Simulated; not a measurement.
# La3F: a trial structure relaxed, part 2 of 2

Where does this trial cell of La3F go when cell and atoms are let free?

DFT PBE, scalar-relativistic, plane waves, PAW. The steps go on from the part before.

**4. Relaxation on the finer mesh**

The end of the coarse run is made exact in the group found at a tolerance of 0.06 Å and reduced to its primitive cell.

Contents of input.yaml:

```yaml
crystal:
  lattice:
    - [5.1602480461, 0.0, 0.0]
    - [0.0, 5.1602480461, 0.0]
    - [0.0, 0.0, 5.1602480461]
  atoms:
    - { symbol: La, position: [0.0, 0.0, 0.5] }
    - { symbol: La, position: [0.0, 0.5, 0.0] }
    - { symbol: La, position: [0.5, 0.0, 0.0] }
    - { symbol: F, position: [0.0, 0.0, 0.0] }
basis:
  ecutwfc: 420
kpoints:
  mp_grid: { grid: [10, 10, 10] }
hamiltonian:
  xc: pbe
scf:
  occupations: { method: gaussian, width: 0.1 }
output:
  forces: true
  stress: true
  eigenvalues: true
relax:
  adjacent_minimum: "off"
  f_tol: 0.01
  max_steps: 80
  cell: { stress_tol: 0.05 }
```

The run is started by

```bash
$ dft run input.yaml --threads 1 --pin off --max-ram 2560MiB --backend cpu --events-out ev --progress --plain --runs-dir out
```

Log (excerpt; [...] marks lines left out):

```text
Warning: RAYON_NUM_THREADS=1 ignored (pool sized by the plan → 1); use --threads N
[...]
Pseudopotentials: kind: paw
Pseudopotential: La, paw, valence charge 11, recommended cutoff 420 eV (normal), La.paw
Pseudopotential: F, paw, valence charge 7, recommended cutoff 420 eV (normal), F.paw
Functional definition: PBE
[...]
Crystal: 4 atoms, lattice volume = 137.408 Å³
Basis set: ecut = 420 eV, 2721 PW (Γ), exchange–correlation on 72×72×72 points (8 copies of the dense FFT grid, shifted against one another)
Bands: 24, of which v1, the nominal top of the filled ones, is band 20 counted from 1 (19 counted from 0)
Symmetry: 48 space group operations
Space group: Pm-3m (ITA 221), of the structure as read, at distance tolerance 5.2e-5 Å
k-points: 56 of 1000
[...]
SCF iter   1: F=—  HF=-19558.729684 eV  |F-HF|=—  |Δ(HF+E_count)|=         —  Δρ=8.26e-3  dr2=1.20e-1  ethr=1.77e-3  ⟨swp⟩=6.3  Hψ=7056  notcnv=0
[...]
  atom   2  La     0.00000000    -0.00000000     0.00000000
  atom   3  La     0.00000000    -0.00000000     0.00000000
  atom   4  F     -0.00000000    -0.00000000    -0.00000000
[...]
--- Stress (GPa, compression-positive) ---
        0.009961       0.000000       0.000000
        0.000000       0.009961       0.000000
        0.000000       0.000000       0.009961
  P = ⅓ Tr σ = 0.0100 GPa (0.100 kbar)
--- Band table (eV; the first three rows and the last of 56) ---
[... band rows left out ...]
[...]
--- Relaxed structure (1 steps of the walk, 1 accepted, 1 SCFs on fresh bases) ---
  F+E_penalty+E_count = -19558.70183042 eV   max|allowed force component| = 1.933e-29 eV/Å   (the final SCF, on the basis selected at the relaxed cell)
  cell:  # Å, volume = 137.4079 Å³
    - [5.1602480461, 0.0, 0.0]
    - [0.0, 5.1602480461, 0.0]
    - [0.0, 0.0, 5.1602480461]
  atoms:
    - { symbol: La, position: [0.0, 0.0, 0.49999999999999994] }
    - { symbol: La, position: [0.0, 0.49999999999999994, 0.0] }
    - { symbol: La, position: [0.49999999999999994, 0.0, 0.0] }
    - { symbol: F, position: [0.0, 0.0, 0.0] }
```

It took 52 s on 1 thread of AMD EPYC (Zen 3), shared host; peak memory 0.5 GiB.

The steps of the relaxation:

| step | E - E(step 1) (eV/cell) | largest force component (eV/Å) | pressure (GPa) | volume (Å³) |
| --- | --- | --- | --- | --- |
| 1 | 0.0000 | 0.0000 | 0.01 | 137.41 |
| 2 | 0.0000 | 0.0000 | 0.01 | 137.41 |

Step 1 is the start. Step 2 repeats the geometry before it on a plane-wave basis chosen anew for that cell, so its energy need not be comparable with the rows above.

|  | before | after | change |
| --- | --- | --- | --- |
| a (Å) | 5.160 | 5.160 | 0.0 % |
| b (Å) | 5.160 | 5.160 | 0.0 % |
| c (Å) | 5.160 | 5.160 | 0.0 % |
| volume (Å³/atom) | 34.35 | 34.35 | 0.0 % |
| shortest distance (Å) | 2.580 | 2.580 | 0.0 % |
| space group (0.01 Å) | Pm-3m | Pm-3m | same |

Forces and stress were held to the start's 48 operations: a distortion of lower symmetry was not tested.

**5. Results**

This closing draws on all 2 parts. Changes of volume or cell count from the first structure of part 1.

| quantity | value |
| --- | --- |
| symmetry at the end (tolerance 0.05 Å) | space group Pm-3m (No. 221) |
| conventional cell | a = 5.160 Å, b = 5.160 Å, c = 5.160 Å, α = 90.00°, β = 90.00°, γ = 90.00° |
| volume | 34.35 Å³/atom |
| energy over the elements (uncorrected; H, N, O, F and Cl as molecules) | -0.70 eV/atom |
| gap on the mesh | none (metal) |

The space group Pm-3m (No. 221) is kept, and the volume per atom grows by 43.2 % from the first guess. A negative formation energy is needed for stability but isn't enough; other structures and compounds were not set against it here. No finished test with a distortion of lower symmetry is shown, so the end may be a saddle point. Spin-orbit coupling is left out for La.
